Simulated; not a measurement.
# KCl: stress in a strained cell

KCl is deformed so: equal xx and yy strain of -1 %. What stress and forces result, by LAPW, PAW and all-electron datasets made for the crystal?

Method: DFT PBE, scalar-relativistic.

### 1 The starting structure

The structure is cubic, space group Fm-3m (No. 225). The conventional cell has a = 6.312 Å, b = 6.312 Å, c = 6.312 Å, α = 90.00°, β = 90.00°, γ = 90.00°. K (site symmetry m-3m) is surrounded by 6 Cl at 3.16 Å. Around Cl (site symmetry m-3m) lie 6 K at 3.16 Å.

Structure file:

```cif
data_structure
_symmetry_space_group_name_H-M 'Fm-3m'
_symmetry_Int_Tables_number 225
_cell_length_a 6.3122
_cell_length_b 6.3122
_cell_length_c 6.3122
_cell_angle_alpha 90.000
_cell_angle_beta 90.000
_cell_angle_gamma 90.000
_cell_volume 251.50
loop_
_atom_site_label
_atom_site_type_symbol
_atom_site_symmetry_multiplicity
_atom_site_Wyckoff_symbol
_atom_site_fract_x
_atom_site_fract_y
_atom_site_fract_z
_atom_site_occupancy
K1 K 4 a 0.00000 0.00000 0.00000 1
Cl1 Cl 4 b 0.50000 0.00000 0.00000 1
```

The file gives the conventional cell by its symmetry; the runs use the cell typed in the input.

Atoms are numbered in the order of the input: K1, Cl2.

### 2 The deformed structure

Space group Fm-3m before, I4/mmm after.

### 3 All-electron LAPW

Contents of input.yaml:

```yaml
crystal:
  lattice:
    - [0.0, 3.124539, 3.1561]
    - [3.124539, 0.0, 3.1561]
    - [3.124539, 3.124539, 0.0]
  atoms:
    - { symbol: K, position: [0.0, 0.0, 0.0] }
    - { symbol: Cl, position: [0.5, 0.5, 0.5] }
kpoints:
  mp_grid: { grid: [7, 7, 7] }
  band_path:
    path:
      - [0.0, 0.0, 0.0]
      - [0.0, 0.5, 0.5]
      - [0.25, 0.75, 0.5]
      - [0.0, 0.5, 0.0]
      - [0.0, 0.0, 0.0]
      - [0.5, 0.5, 0.0]
      - [0.3725125, 0.6274875, 0.0]
      - [-0.3725125, 0.3725125, 0.0]
      - [0.0, 0.0, 0.0]
    npoints: 5
scf:
  occupations: { method: fermi_dirac, width: 0.03 }
hamiltonian:
  xc: pbe
  pseudopotentials: { kind: all_electron, lapw: { basis_error: 0.001 } }
output:
  forces: true
  stress: true
  eigenvalues: true
```

Run with:

```sh
$ dft run input.yaml --threads 1 --pin off --max-ram 3072MiB --backend cpu --events-out ev --progress --plain --runs-dir out
```

Standard output (excerpt; [...] marks lines left out):

```text
LAPW: plane waves up to 6.093 Å⁻¹, error target 1.0e-3 eV per atom; small_component_spin mean_spin; Cl in spheres of 1.543 Å, 15 of its electrons in bands, Dirac shells []; K in spheres of 1.582 Å, 9 of its electrons in bands, Dirac shells []
[...]
Pseudopotentials: kind: all_electron
Pseudopotential: K, LAPW, valence charge 9, Koelling and Harmon's equation, gaussian nucleus
Pseudopotential: Cl, LAPW, valence charge 15, Koelling and Harmon's equation, gaussian nucleus
Functional definition: PBE
[...]
Crystal: 2 atoms, lattice volume = 61.624 Å³
Basis set: ecut = 141.44907225509692 eV, 259 PW (Γ), exchange–correlation at level 2
Bands: 16, of which v1, the nominal top of the filled ones, is band 12 counted from 1 (11 counted from 0)
Symmetry: 16 space group operations
Space group: I4/mmm (ITA 139), of the structure as read, at distance tolerance 3.9e-5 Å
k-points: 40 of 343
[...]
SCF iter   1: F=—  HF=-28946.866353 eV  |F-HF|=—  |Δ(HF+E_count)|=         —  Δρ=1.86e-2  dr2=4.94e-1  ethr=2.06e-3  ⟨swp⟩=2.1  Hψ=4280  notcnv=0
[...]
the basis was enlarged: its passes take 27.5 KiB over the memory plan, 1 of 1 planned eigensolver slots
[...]
SCF iter   6: F=-28946.583658 eV  HF=-28946.583658 eV  |F-HF|=7.92e-8  |Δ(HF+E_count)|=   3.41e-5  Δρ=5.69e-6  dr2=3.55e-8  ethr=7.25e-9  ⟨swp⟩=3.0  Hψ=2274  notcnv=0
[...]
NSCF: frozen V_eff on 41 k-points
SCF converged after 6 iterations
Free energy (F): -28946.583658 eV
[...]
E sigma→0 (E₀):  -28946.583658 eV
Fermi energy:    4.014202 eV
[...]
--- Forces (eV/Å), atoms counted from 1 ---
  atom   1  K      0.00000000     0.00000000     0.00000000
  atom   2  Cl     0.00000000     0.00000000    -0.00000000
[...]
--- Stress (GPa, compression-positive) ---
        1.114246       0.000000       0.000000
        0.000000       1.114246       0.000000
        0.000000       0.000000       0.721561
  P = ⅓ Tr σ = 0.9834 GPa (9.834 kbar)
--- Band table (eV; the first three rows and the last of 40) ---
  k-point 0: bands = ["-241.7095", "-180.6199", "-180.6193", "-180.6193", "-25.7951", "-10.7588", "-9.2565", "-9.2562", "-9.2562", "1.3667", "1.3736", "1.3736", "6.5972", "9.6979", "9.7617", "9.7617"]
[...]
```

Run time: 4.3 s. Hardware: 1 thread of Intel Xeon Platinum 8488C (Sapphire Rapids), shared host; peak memory 0.3 GiB.

Read from it: pressure 0.98 GPa; gap 5.22 eV, direct at Γ.

### 4 Frozen-core PAW

Contents of input.yaml:

```yaml
crystal:
  lattice:
    - [0.0, 3.124539, 3.1561]
    - [3.124539, 0.0, 3.1561]
    - [3.124539, 3.124539, 0.0]
  atoms:
    - { symbol: K, position: [0.0, 0.0, 0.0] }
    - { symbol: Cl, position: [0.5, 0.5, 0.5] }
kpoints:
  mp_grid: { grid: [7, 7, 7] }
scf:
  occupations: { method: fermi_dirac, width: 0.03 }
hamiltonian:
  xc: pbe
  pseudopotentials: { kind: paw }
output:
  forces: true
  stress: true
  eigenvalues: true
  efg: { contact_densities: true }
```

Run with:

```sh
$ dft run input.yaml --threads 1 --pin off --max-ram 3072MiB --backend cpu --events-out ev --progress --plain --runs-dir out
```

Standard output:

```text
Engine: dft
Pseudopotentials: kind: paw
Pseudopotential: K, paw, valence charge 9, recommended cutoff 420 eV (normal)
Pseudopotential: Cl, paw, valence charge 7, recommended cutoff 420 eV (normal)
Functional definition: PBE
  parameter kappa = 0.804
  parameter beta = 0.06672455060314922
  exchange = pbe_x(kappa = kappa, mu = beta*pi^2/3)
  correlation = pbe_c(beta = beta)
Crystal: 2 atoms, lattice volume = 61.624 Å³
Basis set: ecut = 420 eV, 1243 PW (Γ), exchange–correlation on 60×60×60 points (8 copies of the dense FFT grid, shifted against one another)
Bands: 12, of which v1, the nominal top of the filled ones, is band 8 counted from 1 (7 counted from 0)
Symmetry: 16 space group operations
Space group: I4/mmm (ITA 139), of the structure as read, at distance tolerance 3.9e-5 Å
k-points: 40 of 343
Non-local potential: K, projectors of the file, l = 0: 3, l = 1: 2, l = 2: 2
Non-local potential: Cl, projectors of the file, l = 0: 2, l = 1: 2, l = 2: 2
PAW form: soft (Blöchl's): semilocal exchange-correlation on the pseudo side does not see the compensation charge
PAW one-centre angular grid: K, 110 points (default); XC on 64 Gauss nodes
PAW one-centre angular grid: Cl, 110 points (default); XC on 64 Gauss nodes
Initial density: superposition of atomic densities (neutral atoms: chi_scale 0, normalization atom), corrected by the library's trained network
Initial wavefunctions: pseudopotential atomic-orbital guess
Functional: x = pbe(κ = 0.804, μ = 0.2195149727645171), c = pbe(β = 0.06672455060314922)
SCF iter   1: F=—  HF=-2621.216149 eV  |F-HF|=—  |Δ(HF+E_count)|=         —  Δρ=2.09e-4  dr2=1.37e-5  ethr=1.77e-3  ⟨swp⟩=6.3  Hψ=3082  notcnv=0
preconditioner: auto → none  [insulator: Δε(μ)=5.217 eV  Ē_g=15.304 eV  σ=0.030 eV  W_gap=1.00  n_scr=14 (ndim 8)  ℏωp=17.7 eV  f_vac=0.078  D(μ)=0.00/eV (n_scr^D=0)  ε∞_Penn≈2.3]
SCF iter   2: F=—  HF=-2621.215914 eV  |F-HF|=—  |Δ(HF+E_count)|=   2.35e-4  Δρ=2.44e-4  dr2=5.43e-5  ethr=8.57e-8  ⟨swp⟩=3.5  Hψ=1387  notcnv=0
SCF iter   3: F=—  HF=-2621.215901 eV  |F-HF|=—  |Δ(HF+E_count)|=   1.29e-5  Δρ=1.21e-4  dr2=1.20e-5  ethr=8.57e-8  ⟨swp⟩=2.0  Hψ=756  notcnv=0
SCF iter   4: F=—  HF=-2621.215901 eV  |F-HF|=—  |Δ(HF+E_count)|=   3.39e-7  Δρ=3.93e-5  dr2=1.22e-6  ethr=7.53e-8  ⟨swp⟩=2.0  Hψ=760  notcnv=0
SCF iter   5: F=—  HF=-2621.215901 eV  |F-HF|=—  |Δ(HF+E_count)|=   2.92e-7  Δρ=1.53e-5  dr2=1.81e-7  ethr=7.61e-9  ⟨swp⟩=2.0  Hψ=596  notcnv=0
SCF iter   6: F=-2621.215901 eV  HF=-2621.215901 eV  |F-HF|=7.11e-9  |Δ(HF+E_count)|=   5.67e-8  Δρ=3.36e-6  dr2=8.81e-9  ethr=6.25e-10  ⟨swp⟩=4.0  Hψ=1400  notcnv=0
SCF 1 converged in 6 iterations: F = -2621.215901 eV  dr2 = 8.81e-9
SCF converged after 6 iterations
Free energy (F): -2621.215901 eV
Harris-Foulkes:  -2621.215901 eV  (|F-HF|=7.11e-9)
Internal energy: -2621.215901 eV  (E = F + TS)
E sigma→0 (E₀):  -2621.215901 eV
Fermi energy:    3.570247 eV
--- Per-component energies (eV) ---
  E_band       = -130.226916
  E_kinetic    = 416.433999
  E_local      = -830.586368  (includes V_loc(G=0)·N_el)
  E_nonlocal   = 41.073097
  E_hartree    = 278.424572
  E_xc         = -243.313797
  E_vxc        = -288.213332  (∫ρ·V_xc dr)
  E_paw        = -1441.191723  (= ΣΔE_a)
  E_vpaw       = -25.782621  (= ΣTr[D̂ρ^β])
  E_aug_tail   = 0.000086  (compensation charges beyond the density's cutoff)
  E_ewald      = -842.055768
  E_smearing   = -0.000000  (= −TS)
  E_closure    = -0.000000  (closes the sum)
  Σ components = -2621.215901   (vs F -2621.215901, Δ=0.00e0)
--- Forces (eV/Å), atoms counted from 1 ---
  atom   1  K     -0.00000000     0.00000000     0.00000000
  atom   2  Cl     0.00000000    -0.00000000     0.00000000
  max |Σ_I F_I| component: 5.52e-30 eV/Å
--- Stress (GPa, compression-positive) ---
        1.113476       0.000000       0.000000
        0.000000       1.113476       0.000000
        0.000000       0.000000       0.720719
  P = ⅓ Tr σ = 0.9826 GPa (9.826 kbar)
--- PAW observables at the nuclei: V_zz in 10²¹ V/m², potentials from the cell's mean, atoms counted from 1 ---
  atom   1  K  V_zz =    +0.196079   η = 0.0000   by run symmetry: allowed
            electrostatic potential = -2062.589310 V   contact ρ = 34767.047009 e/Å³
  atom   2  Cl V_zz =    +0.103649   η = 0.0000   by run symmetry: allowed
            electrostatic potential = -1772.975967 V   contact ρ = 24093.188530 e/Å³
--- Band table (eV; the first three rows and the last of 40) ---
  k-point 0: bands = ["-26.2382", "-11.2026", "-9.6998", "-9.6995", "-9.6995", "0.9223", "0.9293", "0.9293", "6.1537", "9.2537", "9.3175", "9.3175"]
  k-point 1: bands = ["-26.2361", "-11.2427", "-9.7019", "-9.7010", "-9.6491", "0.6819", "0.8583", "0.8621", "6.6380", "9.1569", "9.5331", "9.5711"]
  k-point 2: bands = ["-26.2313", "-11.3248", "-9.7066", "-9.7043", "-9.5432", "0.2166", "0.7161", "0.7178", "7.6916", "9.1263", "10.2487", "10.2798"]
  k-point 39: bands = ["-26.2240", "-11.1435", "-9.8380", "-9.7492", "-9.7098", "0.2854", "0.5757", "0.6812", "7.7306", "9.6563", "10.5723", "11.3481"]
```

Wall time 2.1 s (1 thread of Intel Xeon Platinum 8488C (Sapphire Rapids), shared host); peak memory 0.39 GiB.

In short: pressure 0.98 GPa; gap on the k mesh 5.22 eV (an odd mesh misses the zone boundary); Vzz K1 0.20 (η = 0.00), Cl2 0.10 (η = 0.00) (10²¹ V/m²).

### 5 All-electron PAW on datasets made for the crystal

input.yaml: that of step 4 with these lines changed.

```diff
@@ -14,3 +14,3 @@
   xc: pbe
-  pseudopotentials: { kind: paw }
+  pseudopotentials: { kind: all_electron, datasets: crystal }
 output:
```

Run with:

```sh
$ dft run input.yaml --threads 1 --pin off --max-ram 3072MiB --backend cpu --events-out ev --progress --plain --runs-dir out
```

Standard output (excerpt; [...] marks lines left out):

```text
[...]
Pseudopotentials: kind: all_electron
Pseudopotential: K, paw, valence charge 9, recommended cutoff 220 eV (normal), Koelling and Harmon's equation, gaussian nucleus
Pseudopotential: Cl, paw, valence charge 7, recommended cutoff 220 eV (normal), Koelling and Harmon's equation, gaussian nucleus
Functional definition: PBE
[...]
Crystal: 2 atoms, lattice volume = 61.624 Å³
Basis set: ecut = 220 eV, 459 PW (Γ), exchange–correlation on 48×48×48 points (8 copies of the dense FFT grid, shifted against one another)
Bands: 12, of which v1, the nominal top of the filled ones, is band 8 counted from 1 (7 counted from 0)
Symmetry: 16 space group operations
Space group: I4/mmm (ITA 139), of the structure as read, at distance tolerance 3.9e-5 Å
k-points: 40 of 343
[...]
--- Forces (eV/Å), atoms counted from 1 ---
  atom   1  K     -0.00000000     0.00000000    -0.00000000
  atom   2  Cl     0.00000000     0.00000000     0.00000000
[...]
--- Stress (GPa, compression-positive) ---
        1.114017       0.000000       0.000000
        0.000000       1.114017       0.000000
        0.000000      -0.000000       0.721312
  P = ⅓ Tr σ = 0.9831 GPa (9.831 kbar)
--- PAW observables at the nuclei: V_zz in 10²¹ V/m², potentials from the cell's mean, atoms counted from 1 ---
  atom   1  K  V_zz =    +0.193013   η = 0.0000   by run symmetry: allowed
            electrostatic potential = -2062.562878 V   contact ρ = 34807.417204 e/Å³
  atom   2  Cl V_zz =    +0.102579   η = 0.0000   by run symmetry: allowed
            electrostatic potential = -1772.889980 V   contact ρ = 24118.026613 e/Å³
--- Band table (eV; the first three rows and the last of 40) ---
  k-point 0: bands = ["-25.7945", "-10.7585", "-9.2559", "-9.2556", "-9.2556", "1.3668", "1.3738", "1.3738", "6.5978", "9.6983"]
[...]
```

Wall time 3 s (1 thread of Intel Xeon Platinum 8488C (Sapphire Rapids), shared host); peak memory 0.41 GiB.

Result: pressure 0.98 GPa; gap on the k mesh 5.22 eV (an odd mesh misses the zone boundary); Vzz K1 0.19 (η = 0.00), Cl2 0.10 (η = 0.00) (10²¹ V/m²).

### 6 Side by side

Stress (GPa, compression positive):

```
          method    xx    yy    zz    yz    xz    xy
            LAPW  1.11  1.11  0.72  0.00  0.00  0.00
             PAW  1.11  1.11  0.72  0.00  0.00  0.00
crystal datasets  1.11  1.11  0.72  0.00  0.00  0.00
```

| method | pressure (GPa) | gap on the k mesh (eV) | Vzz K1 (10²¹ V/m²) | Vzz Cl2 (10²¹ V/m²) | SCF cycles, all passes |
| --- | --- | --- | --- | --- | --- |
| LAPW | 0.98 | 5.22 | – | – | 6 |
| PAW | 0.98 | 5.22 | 0.20 | 0.10 | 6 |
| crystal datasets | 0.98 | 5.22 | 0.19 | 0.10 | 7 |

### 7 Summary of results

| quantity | value |
| --- | --- |
| pressure | LAPW 0.98, PAW 0.98, crystal datasets 0.98 GPa |
| largest shear or deviatoric stress (LAPW) | 0.26 GPa |

In words: The largest part of the stress beyond the pressure is 0.26 GPa in size, in the zz component; the atoms are carried along and not relaxed. No run of the undeformed cell stands beside it, so the pressure holds what the given cell had before the change. PAW: stress within 0.01 GPa of LAPW. Crystal datasets: stress within 0.01 GPa of LAPW.
